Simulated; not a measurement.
# Mg3Zn: energies, forces and stress near the listed structure

A set of self-consistent runs on Mg3Zn under moves of single atoms, further strains and shifts, swapped elements, distortions that keep the symmetry, other functionals, to map its energy surface near the listed cell.

Computed with an electronic-structure code (DFT PBEsol, scalar-relativistic, plane waves, PAW, unless a step's input says otherwise).

## 1. The structure to begin with

The structure is cubic, space group Fm-3m (No. 225). The conventional cell has a = 6.867 Å, b = 6.867 Å, c = 6.867 Å, α = 90.00°, β = 90.00°, γ = 90.00°. Mg (site symmetry m-3m) is surrounded by 8 Mg at 2.97 Å. Around Mg (site symmetry -43m) lie 4 Mg at 2.97 Å and 4 Zn at 2.97 Å. Around Zn (site symmetry m-3m) lie 8 Mg at 2.97 Å.

Structure file:

```cif
data_structure
_symmetry_space_group_name_H-M 'Fm-3m'
_symmetry_Int_Tables_number 225
_cell_length_a 6.8674
_cell_length_b 6.8674
_cell_length_c 6.8674
_cell_angle_alpha 90.000
_cell_angle_beta 90.000
_cell_angle_gamma 90.000
_cell_volume 323.88
loop_
_atom_site_label
_atom_site_type_symbol
_atom_site_symmetry_multiplicity
_atom_site_Wyckoff_symbol
_atom_site_fract_x
_atom_site_fract_y
_atom_site_fract_z
_atom_site_occupancy
Mg1 Mg 4 b 0.50000 0.00000 0.00000 1
Mg2 Mg 8 c 0.25000 0.75000 0.75000 1
Zn1 Zn 4 a 0.00000 0.00000 0.00000 1
```

The structure comes from the Materials Project (structure only).

## 2. Another functional, on a distorted cell: LDA

Against the listed cell: strain xx, yy, zz, yz, xz, xy = -0.1, -0.1, -0.1, +0.0, +0.0, +0.0 %.

Input file input.yaml:

```yaml
crystal:
  lattice:
    - [0.0, 3.4297278952, 3.4297278952]
    - [3.4297278952, 0.0, 3.4297278952]
    - [3.4297278952, 3.4297278952, 0.0]
  atoms:
    - { symbol: Mg, position: [0.5, 0.5, 0.5] }
    - { symbol: Mg, position: [0.25, 0.25, 0.25] }
    - { symbol: Mg, position: [0.75, 0.75, 0.75] }
    - { symbol: Zn, position: [0.0, 0.0, 0.0] }
basis:
  ecutwfc: 420
kpoints:
  mp_grid: { grid: [10, 10, 10] }
hamiltonian:
  xc: lda
scf:
  occupations: { method: gaussian, width: 0.1 }
output:
  forces: true
  stress: true
  eigenvalues: true
```

Started as:

```
$ dft run input.yaml --threads 1 --pin off --max-ram 1331MiB --backend cpu --events-out ev --progress --plain --runs-dir out
```

Output, cut to the lines that bear on the results:

```text
Warning: RAYON_NUM_THREADS=1 ignored (pool sized by the plan → 1); use --threads N
[...]
Pseudopotentials: kind: paw
Pseudopotential: Mg, paw, valence charge 10, recommended cutoff 420 eV (normal), Mg.paw
Pseudopotential: Zn, paw, valence charge 12, recommended cutoff 420 eV (normal), Zn.paw
Functional definition: SPW92
[...]
Crystal: 4 atoms, lattice volume = 80.688 Å³
Basis set: ecut = 420 eV, 1591 PW (Γ)
Bands: 26, of which v1, the nominal top of the filled ones, is band 21 counted from 1 (20 counted from 0)
Symmetry: 48 space group operations
Space group: Fm-3m (ITA 225), of the structure as read, at distance tolerance 4.3e-5 Å
k-points: 47 of 1000
[...]
SCF iter   1: F=—  HF=-8950.955650 eV  |F-HF|=—  |Δ(HF+E_count)|=         —  Δρ=6.79e-3  dr2=3.06e-2  ethr=1.77e-3  ⟨swp⟩=5.9  Hψ=5478  notcnv=0
[...]
SCF iter   7: F=-8950.934748 eV  HF=-8950.934748 eV  |F-HF|=2.81e-9  |Δ(HF+E_count)|=   8.45e-8  Δρ=8.14e-6  dr2=4.75e-8  ethr=2.38e-10  ⟨swp⟩=7.2  Hψ=5499  notcnv=0
[...]
SCF converged after 7 iterations
Free energy (F): -8950.934748 eV
[...]
E sigma→0 (E₀):  -8950.932062 eV
Entropy (-TS):   -0.005373 eV (-1.343 meV/atom)
Fermi energy:    6.774740 eV
[...]
--- Forces (eV/Å), atoms counted from 1 ---
  atom   1  Mg     0.00000000    -0.00000000    -0.00000000
  atom   2  Mg    -0.00000000     0.00000000    -0.00000000
  atom   3  Mg    -0.00000000     0.00000000    -0.00000000
  atom   4  Zn     0.00000000    -0.00000000    -0.00000000
[...]
--- Stress (GPa, compression-positive) ---
       -3.066920       0.000000      -0.000000
       -0.000000      -3.066920       0.000000
        0.000000       0.000000      -3.066920
  P = ⅓ Tr σ = -3.0669 GPa (-30.669 kbar)
--- Band table (eV; the first three rows and the last of 47) ---
  k-point 0: bands = ["-68.6698", "-68.6656", "-68.6617", "-36.1060", "-36.1060", "-36.1060", "-36.0961", "-36.0961", "-36.0961", "-36.0773", "-36.0773", "-36.0773", "-1.0829", "-0.5046", "-0.5046", "-0.5046", "-0.4499", "-0.4499", "7.7763", "7.7763", "7.7763", "8.4087", "8.6032", [...]
[...]
```

Run time: 7.9 s. Hardware: 1 thread of an x86-64 CPU, shared host; peak memory 0.39 GiB.

## 3. The same system, input altered

Edit input.yaml of step 2 so:

```diff
@@ -10,4 +10,5 @@
     - { symbol: Zn, position: [0.0, 0.0, 0.0] }
+  symmetry: { detect: false }
 basis:
-  ecutwfc: 420
+  ecutwfc: "300 eV"
 kpoints:
@@ -18,5 +19,6 @@
   occupations: { method: gaussian, width: 0.1 }
+  n_extra_bands: 8
 output:
   forces: true
+  eigenvalues: true
   stress: true
-  eigenvalues: true
```

Started as:

```
$ dft run input.yaml --threads 1 --pin off --max-ram 1331MiB --backend cpu --events-out ev --progress --plain --runs-dir out
```

Output:

```text
Warning: basis.ecutwfc = 300 eV is below the records' recommended 420 eV, and the density's cutoff is lower with it unless basis.ecutrho_ratio is high enough to keep the records' density cutoff: compare with a run at a higher cutoff
Warning: RAYON_NUM_THREADS=1 ignored (pool sized by the plan → 1); use --threads N
scf.n_extra_bands = 8 over 21 filled bands (N_el = 42.0): the run solves 29 bands
Engine: dft, x86_64-unknown-linux-gnu
[... 4 set-up lines as earlier in the session ...]
  exchange = slater_x
  correlation = pw_c
Crystal: 4 atoms, lattice volume = 80.688 Å³
Basis set: ecut = 300 eV, 941 PW (Γ)
Bands: 29, of which v1, the nominal top of the filled ones, is band 21 counted from 1 (20 counted from 0)
Symmetry: 1 space group operations
k-points: 504 of 1000 (time reversal used)
Non-local potential: Mg, projectors of the file, l = 0: 3, l = 1: 2, l = 2: 1
Non-local potential: Zn, projectors of the file, l = 0: 2, l = 1: 2, l = 2: 3, l = 3: 1
PAW form: soft (Blöchl's): semilocal exchange-correlation on the pseudo side does not see the compensation charge
PAW frozen core: Mg, regenerated for the run's functional, and the local potential with it (the file was generated under x = pbe(κ = 0.804, μ = 0.2195149727645171), c = pbe(β = 0.06672455060314922))
PAW frozen core: Zn, regenerated for the run's functional, and the local potential with it (the file was generated under x = pbe(κ = 0.804, μ = 0.2195149727645171), c = pbe(β = 0.06672455060314922))
PAW one-centre angular grid: Mg, 110 points (default); XC on 64 Gauss nodes
PAW one-centre angular grid: Zn, 590 points (default); XC on 64 Gauss nodes
Initial density: superposition of atomic densities (neutral atoms: chi_scale 0, normalization atom), corrected by the library's trained network
Initial wavefunctions: pseudopotential atomic-orbital guess
Functional: x = slater, c = lda
SCF iter   1: F=—  HF=-8950.786333 eV  |F-HF|=—  |Δ(HF+E_count)|=         —  Δρ=7.65e-3  dr2=2.94e-2  ethr=1.77e-3  ⟨swp⟩=7.0  Hψ=67501  notcnv=0  defer=269
preconditioner: auto → Kerker (q_TF=auto, 2.447 Å⁻¹)  [metal: Δε(μ)=0.080 eV  Ē_g=9.857 eV  σ=0.100 eV  W_gap=0.40  n_scr=14 (ndim 8)  ℏωp=17.5 eV  f_vac=0.000  D(μ)=1.09/eV (n_scr^D=0)]
SCF iter   2: F=—  HF=-8950.760238 eV  |F-HF|=—  |Δ(HF+E_count)|=   2.61e-2  Δρ=4.54e-3  dr2=2.08e-2  ethr=7.00e-5  ⟨swp⟩=2.0  Hψ=27357  notcnv=0  defer=307
SCF iter   3: F=—  HF=-8950.754850 eV  |F-HF|=—  |Δ(HF+E_count)|=   5.39e-3  Δρ=1.53e-3  dr2=2.32e-3  ethr=4.96e-5  ⟨swp⟩=2.1  Hψ=18217  notcnv=0  defer=307
SCF iter   4: F=—  HF=-8950.753079 eV  |F-HF|=—  |Δ(HF+E_count)|=   1.77e-3  Δρ=7.23e-4  dr2=8.10e-4  ethr=5.53e-6  ⟨swp⟩=2.0  Hψ=17632  notcnv=0  defer=356
```

Run time: 45 s. Hardware: 1 thread of an x86-64 CPU, shared host.

## 4. Diagnosis

The run was stopped at its time limit. What it printed up to there is unfinished.

The size of the job: 4 atoms, 29 bands, 4 SCF cycles over all loops.


## 5. A distortion of lower symmetry

What differs from the listed cell: strain xx, yy, zz, yz, xz, xy = -3.1, -3.1, -3.1, -6.0, +6.0, -6.0 %; atoms moved by 0.10 Å root mean square, at most 0.15 Å.

Input file input.yaml:

```yaml
crystal:
  lattice:
    - [0.0, 3.1196637919, 3.1196637919]
    - [3.5317091119, -0.41204532, 3.5317091119]
    - [3.1196637919, 3.1196637919, 0.0]
  atoms:
    - { symbol: Mg, position: [0.4884880632, 0.5345358103, 0.4884880632] }
    - { symbol: Mg, position: [0.2496347925, 0.2510956224, 0.2496347925] }
    - { symbol: Mg, position: [0.7622443326, 0.7132670023, 0.7622443326] }
    - { symbol: Zn, position: [-0.0003671884, 0.0011015651, -0.0003671884] }
basis:
  ecutwfc: 420
kpoints:
  mp_grid: { grid: [12, 10, 12] }
hamiltonian:
  xc: pbesol
scf:
  occupations: { method: gaussian, width: 0.1 }
output:
  forces: true
  stress: true
  eigenvalues: true
```

Started as:

```
$ dft run input.yaml --threads 1 --pin off --max-ram 1331MiB --backend cpu --events-out ev --progress --plain --runs-dir out
```

Output, cut to the lines that bear on the results:

```text
Warning: crystal.symmetry: narrowed to the stabiliser of the k-point mesh — unitary ops 6 → 2; excluded 4 operations that carry a point of the 12×10×12 mesh (shift [0, 0, 0]) off the mesh (the run samples exactly the mesh kpoints.mp_grid names, as under crystal.symmetry.detect: false, and [...]
Warning: RAYON_NUM_THREADS=1 ignored (pool sized by the plan → 1); use --threads N
[...]
[... 3 set-up lines as earlier in the session ...]
Functional definition: PBEsol
[...]
Crystal: 4 atoms, lattice volume = 72.753 Å³
Basis set: ecut = 420 eV, 1437 PW (Γ), exchange–correlation on 60×72×60 points (8 copies of the dense FFT grid, shifted against one another)
Bands: 26, of which v1, the nominal top of the filled ones, is band 21 counted from 1 (20 counted from 0)
Symmetry: 2 space group operations
k-points: 398 of 1440 (time reversal used)
[...]
SCF iter   1: F=—  HF=-9016.391994 eV  |F-HF|=—  |Δ(HF+E_count)|=         —  Δρ=2.56e-3  dr2=5.41e-3  ethr=1.77e-3  ⟨swp⟩=5.7  Hψ=44083  notcnv=0
[...]
SCF iter   7: F=-9016.387266 eV  HF=-9016.387266 eV  |F-HF|=1.29e-7  |Δ(HF+E_count)|=   8.01e-8  Δρ=1.23e-5  dr2=8.67e-8  ethr=2.38e-10  ⟨swp⟩=6.8  Hψ=50062  notcnv=0
[...]
SCF converged after 7 iterations
Free energy (F): -9016.387266 eV
[...]
E sigma→0 (E₀):  -9016.383327 eV
Entropy (-TS):   -0.007878 eV (-1.970 meV/atom)
Fermi energy:    7.907709 eV
[...]
--- Forces (eV/Å), atoms counted from 1 ---
  atom   1  Mg    -0.18796299     0.18723396    -0.18796299
  atom   2  Mg    -0.24590934     0.24604069    -0.24590934
  atom   3  Mg     0.53270696    -0.53188290     0.53270696
  atom   4  Zn    -0.09883421     0.09860771    -0.09883421
[...]
--- Stress (GPa, compression-positive) ---
        6.204333       4.749536      -4.785315
        4.749536       6.225687       4.749536
       -4.785315       4.749536       6.204333
  P = ⅓ Tr σ = 6.2115 GPa (62.115 kbar)
--- Band table (eV; the first three rows and the last of 398) ---
[... band rows left out ...]
[...]
```

Run time: 1.9 min. Hardware: 1 thread of an x86-64 CPU, shared host; peak memory 0.87 GiB.

Sizes of the forces (eV/Å): Mg1 0.33, Mg2 0.43, Mg3 0.92, Zn4 0.17.

## 6. A distortion of lower symmetry

Against the listed cell: strain xx, yy, zz, yz, xz, xy = +4.4, +4.4, -4.6, +0.0, +0.0, +0.0 %; atoms moved by 0.06 Å root mean square, at most 0.09 Å.

Input file input.yaml:

```yaml
crystal:
  lattice:
    - [0.0, 3.5853436778, 3.2763096878]
    - [3.5853436778, 0.0, 3.2763096878]
    - [3.5853436778, 3.5853436778, 0.0]
  atoms:
    - { symbol: Mg, position: [0.5107799019, 0.5107799019, 0.4892200981] }
    - { symbol: Mg, position: [0.2514132315, 0.2514132315, 0.2485867685] }
    - { symbol: Mg, position: [0.7514132315, 0.7514132315, 0.7485867685] }
    - { symbol: Zn, position: [-0.0136063649, -0.0136063649, 0.0136063649] }
basis:
  ecutwfc: 420
kpoints:
  mp_grid: { grid: [10, 10, 10] }
hamiltonian:
  xc: pbesol
scf:
  occupations: { method: gaussian, width: 0.1 }
output:
  forces: true
  stress: true
  eigenvalues: true
```

Started as:

```
$ dft run input.yaml --threads 1 --pin off --max-ram 1331MiB --backend cpu --events-out ev --progress --plain --runs-dir out
```

Output, cut to the lines that bear on the results:

```text
Warning: RAYON_NUM_THREADS=1 ignored (pool sized by the plan → 1); use --threads N
[...]
[... 4 set-up lines as earlier in the session ...]
[...]
Crystal: 4 atoms, lattice volume = 84.232 Å³
Basis set: ecut = 420 eV, 1647 PW (Γ), exchange–correlation on 72×72×72 points (8 copies of the dense FFT grid, shifted against one another)
Bands: 26, of which v1, the nominal top of the filled ones, is band 21 counted from 1 (20 counted from 0)
Symmetry: 8 space group operations
Space group: I4mm (ITA 107), of the structure as read, at distance tolerance 4.4e-5 Å
k-points: 102 of 1000 (time reversal used)
[...]
SCF iter   1: F=—  HF=-9016.914804 eV  |F-HF|=—  |Δ(HF+E_count)|=         —  Δρ=2.67e-3  dr2=1.05e-2  ethr=1.77e-3  ⟨swp⟩=5.8  Hψ=11700  notcnv=0
[...]
SCF iter   7: F=-9016.908736 eV  HF=-9016.908736 eV  |F-HF|=1.06e-10  |Δ(HF+E_count)|=   1.38e-7  Δρ=6.22e-6  dr2=2.50e-8  ethr=2.38e-10  ⟨swp⟩=7.4  Hψ=12198  notcnv=0
[...]
SCF converged after 7 iterations
Free energy (F): -9016.908736 eV
[...]
E sigma→0 (E₀):  -9016.903810 eV
Entropy (-TS):   -0.009852 eV (-2.463 meV/atom)
Fermi energy:    6.526280 eV
[...]
--- Forces (eV/Å), atoms counted from 1 ---
  atom   1  Mg    -0.00000000     0.00000000    -0.17991416
  atom   2  Mg     0.00000000    -0.00000000     0.01596442
  atom   3  Mg     0.00000000     0.00000000     0.01596442
  atom   4  Zn     0.00000000     0.00000000     0.14798334
[...]
--- Stress (GPa, compression-positive) ---
       -2.478799       0.000000       0.000000
        0.000000      -2.478799       0.000000
        0.000000       0.000000      -2.473650
  P = ⅓ Tr σ = -2.4771 GPa (-24.771 kbar)
--- Band table (eV; the first three rows and the last of 102) ---
[... band rows left out ...]
[...]
```

Run time: 31 s. Hardware: 1 thread of an x86-64 CPU, shared host; peak memory 0.51 GiB.

Sizes of the forces (eV/Å): Mg1 0.18, Mg2 0.02, Mg3 0.02, Zn4 0.15.

## 7. A single atom displaced

The change: atom 4 (Zn) moved by 0.04 Å.

Input file input.yaml:

```yaml
crystal:
  lattice:
    - [0.0, 3.433711, 3.433711]
    - [3.433711, 0.0, 3.433711]
    - [3.433711, 3.433711, 0.0]
  atoms:
    - { symbol: Mg, position: [0.5, 0.5, 0.5] }
    - { symbol: Mg, position: [0.25, 0.25, 0.25] }
    - { symbol: Mg, position: [0.75, 0.75, 0.75] }
    - { symbol: Zn, position: [-0.004489312, 0.0086539024, -0.007914178] }
basis:
  ecutwfc: 420
kpoints:
  mp_grid: { grid: [10, 10, 10] }
hamiltonian:
  xc: pbesol
scf:
  occupations: { method: gaussian, width: 0.1 }
output:
  forces: true
  stress: true
  eigenvalues: true
```

Started as:

```
$ dft run input.yaml --threads 1 --pin off --max-ram 1331MiB --backend cpu --events-out ev --progress --plain --runs-dir out
```

Output:

```text
Warning: RAYON_NUM_THREADS=1 ignored (pool sized by the plan → 1); use --threads N
[... 5 set-up lines as earlier in the session ...]
  exchange = pbesol_x
  correlation = pbesol_c
Crystal: 4 atoms, lattice volume = 80.969 Å³
Basis set: ecut = 420 eV, 1591 PW (Γ), exchange–correlation on 72×72×72 points (8 copies of the dense FFT grid, shifted against one another)
Bands: 26, of which v1, the nominal top of the filled ones, is band 21 counted from 1 (20 counted from 0)
[... 1 set-up line as earlier in the session ...]
Space group: P1 (ITA 1), of the structure as read, at distance tolerance 4.3e-5 Å
k-points: 504 of 1000 (time reversal used)
[... 9 set-up lines as earlier in the session ...]
Functional: x = pbesol(κ = 0.804, μ = 0.12345679012345678), c = pbesol(β = 0.046)
SCF iter   1: F=—  HF=-9016.969100 eV  |F-HF|=—  |Δ(HF+E_count)|=         —  Δρ=2.67e-3  dr2=9.66e-3  ethr=1.77e-3  ⟨swp⟩=5.8  Hψ=57085  notcnv=0
preconditioner: auto → Kerker (q_TF=auto, 2.446 Å⁻¹)  [metal: Δε(μ)=0.038 eV  Ē_g=8.369 eV  σ=0.100 eV  W_gap=0.20  n_scr=14 (ndim 8)  ℏωp=17.5 eV  f_vac=0.000  D(μ)=1.11/eV (n_scr^D=0)]
SCF iter   2: F=—  HF=-9016.964743 eV  |F-HF|=—  |Δ(HF+E_count)|=   4.36e-3  Δρ=1.57e-3  dr2=3.68e-3  ethr=2.30e-5  ⟨swp⟩=2.0  Hψ=27675  notcnv=0
SCF iter   3: F=—  HF=-9016.963683 eV  |F-HF|=—  |Δ(HF+E_count)|=   1.06e-3  Δρ=9.53e-4  dr2=1.02e-3  ethr=8.76e-6  ⟨swp⟩=2.0  Hψ=17361  notcnv=0
SCF iter   4: F=—  HF=-9016.963295 eV  |F-HF|=—  |Δ(HF+E_count)|=   3.88e-4  Δρ=3.35e-4  dr2=1.03e-4  ethr=2.43e-6  ⟨swp⟩=2.0  Hψ=17343  notcnv=0
SCF iter   5: F=—  HF=-9016.963251 eV  |F-HF|=—  |Δ(HF+E_count)|=   4.47e-5  Δρ=8.78e-5  dr2=5.99e-6  ethr=2.45e-7  ⟨swp⟩=2.0  Hψ=17367  notcnv=0
SCF iter   6: F=—  HF=-9016.963252 eV  |F-HF|=—  |Δ(HF+E_count)|=   9.37e-7  Δρ=2.32e-5  dr2=2.32e-7  ethr=1.43e-8  ⟨swp⟩=2.0  Hψ=17374  notcnv=0
```

Run time: 1.9 min. Hardware: 1 thread of an x86-64 CPU, shared host.

Time ran out before the run ended; nothing from it is used below.

## 8. A distortion that keeps the symmetry

What differs from the listed cell: strain xx, yy, zz, yz, xz, xy = -2.2, -2.2, -2.2, +0.0, +0.0, +0.0 %.

Input file input.yaml:

```yaml
crystal:
  lattice:
    - [0.0, 3.3585814033, 3.3585814033]
    - [3.3585814033, 0.0, 3.3585814033]
    - [3.3585814033, 3.3585814033, 0.0]
  atoms:
    - { symbol: Mg, position: [0.5, 0.5, 0.5] }
    - { symbol: Mg, position: [0.25, 0.25, 0.25] }
    - { symbol: Mg, position: [0.75, 0.75, 0.75] }
    - { symbol: Zn, position: [0.0, 0.0, 0.0] }
basis:
  ecutwfc: 420
kpoints:
  mp_grid: { grid: [10, 10, 10] }
hamiltonian:
  xc: pbesol
scf:
  occupations: { method: gaussian, width: 0.1 }
output:
  forces: true
  stress: true
  eigenvalues: true
  populations: true
  write_density: true
  write_potential: true
  elf: true
  volumetric_format: npy
```

Started as:

```
$ dft run input.yaml --threads 1 --pin off --max-ram 1331MiB --backend cpu --events-out ev --progress --plain --runs-dir out
```

Output, cut to the lines that bear on the results:

```text
Warning: RAYON_NUM_THREADS=1 ignored (pool sized by the plan → 1); use --threads N
[...]
[... 4 set-up lines as earlier in the session ...]
[...]
Crystal: 4 atoms, lattice volume = 75.770 Å³
Basis set: ecut = 420 eV, 1459 PW (Γ), exchange–correlation on 64×64×64 points (8 copies of the dense FFT grid, shifted against one another)
Bands: 26, of which v1, the nominal top of the filled ones, is band 21 counted from 1 (20 counted from 0)
[... 1 set-up line as earlier in the session ...]
Space group: Fm-3m (ITA 225), of the structure as read, at distance tolerance 4.2e-5 Å
k-points: 47 of 1000
[...]
SCF iter   1: F=—  HF=-9016.971149 eV  |F-HF|=—  |Δ(HF+E_count)|=         —  Δρ=2.65e-3  dr2=8.96e-3  ethr=1.77e-3  ⟨swp⟩=5.9  Hψ=5370  notcnv=0
[...]
SCF converged after 7 iterations
Free energy (F): -9016.965518 eV
[...]
E sigma→0 (E₀):  -9016.962752 eV
Entropy (-TS):   -0.005531 eV (-1.383 meV/atom)
Fermi energy:    7.591770 eV
[...]
--- Forces (eV/Å), atoms counted from 1 ---
  atom   1  Mg     0.00000000    -0.00000000    -0.00000000
  atom   2  Mg     0.00000000    -0.00000000     0.00000000
  atom   3  Mg     0.00000000    -0.00000000    -0.00000000
  atom   4  Zn     0.00000000    -0.00000000    -0.00000000
[...]
--- Stress (GPa, compression-positive) ---
        1.480235      -0.000000      -0.000000
       -0.000000       1.480235      -0.000000
        0.000000      -0.000000       1.480235
  P = ⅓ Tr σ = 1.4802 GPa (14.802 kbar)
--- Band table (eV; the first three rows and the last of 47) ---
[... band rows left out ...]
[...]
--- Löwdin populations: 4 sites ---
  site symbol       q [e]
     0     Mg      9.4309
     1     Mg      9.3820
     2     Mg      9.3820
     3     Zn     11.5900
  spilling = 0.052743 (of n_electrons = 42.000000)
```

Run time: 12 s. Hardware: 1 thread of an x86-64 CPU, shared host; peak memory 0.38 GiB.

Site by site:

```tsv
atom	Löwdin electrons
Mg1	9.43
Mg2	9.38
Mg3	9.38
Zn4	11.59
```

The Löwdin counts miss 2.22 of the 42 electrons, which the atomic orbitals do not span, so they are no charges.

The maps below are laid out on this run's own conventional cell (a, b, c = 6.717, 6.717, 6.717 Å).

Density in a lattice plane of the grid's cell (edges 6.72 and 6.72 Å, at 0.000 of the third edge), which holds Mg and Zn.

Ten even steps from '0' (0.10 e/Å³) to '9' (45.59 e/Å³):
```
310000000001310000000001
000000000000000000000000
000000000000000000000000
000000000000000000000000
000000000000000000000000
000000000000000000000000
000000000000000000000000
000000000000000000000000
310000000001310000000001
630000000004940000000003
310000000001310000000001
000000000000000000000000
000000000000000000000000
000000000000000000000000
000000000000000000000000
000000000000000000000000
000000000000000000000000
000000000000000000000000
310000000001310000000001
940000000003630000000004
```
Columns run along the first of these edges and rows up along the second, over one cell in 24 and 20 even steps from the bottom left corner. Atoms in the plane (fractional): Mg at (0.00, 0.50), Mg at (0.50, 0.00), Zn at (0.00, 0.00), Zn at (0.50, 0.50).

ELF in the same plane.

Ten even steps from '0' (0.00) to '9' (0.51):
```
002458994157775149975420
224468997213531279986442
445689999742124799998654
678899999998889999999887
999999999999999999999999
889999999887678899999998
124799998654445689999742
531279986442224468997213
775149985420002457994157
367139974310001347993176
775149975420002458994157
531279986442224468997213
124799998654445689999742
889999999887678899999998
999999999999999999999999
678899999998889999999887
445689999742124799998654
224468997213531279986442
002457994157775149985420
001347993176367139974310
```
Columns run along the first of these edges and rows up along the second, over one cell in 24 and 20 even steps from the bottom left corner. Atoms in the plane (fractional): Mg at (0.00, 0.50), Mg at (0.50, 0.00), Zn at (0.00, 0.00), Zn at (0.50, 0.50).

Both are smooth fields of the valence electrons: close to the nuclei they are not physical.

Maxima of ELF outside the ion cores: 0.52 between the atoms, 1.6 Å from Mg.

(Part 1 of 2 ends here.)
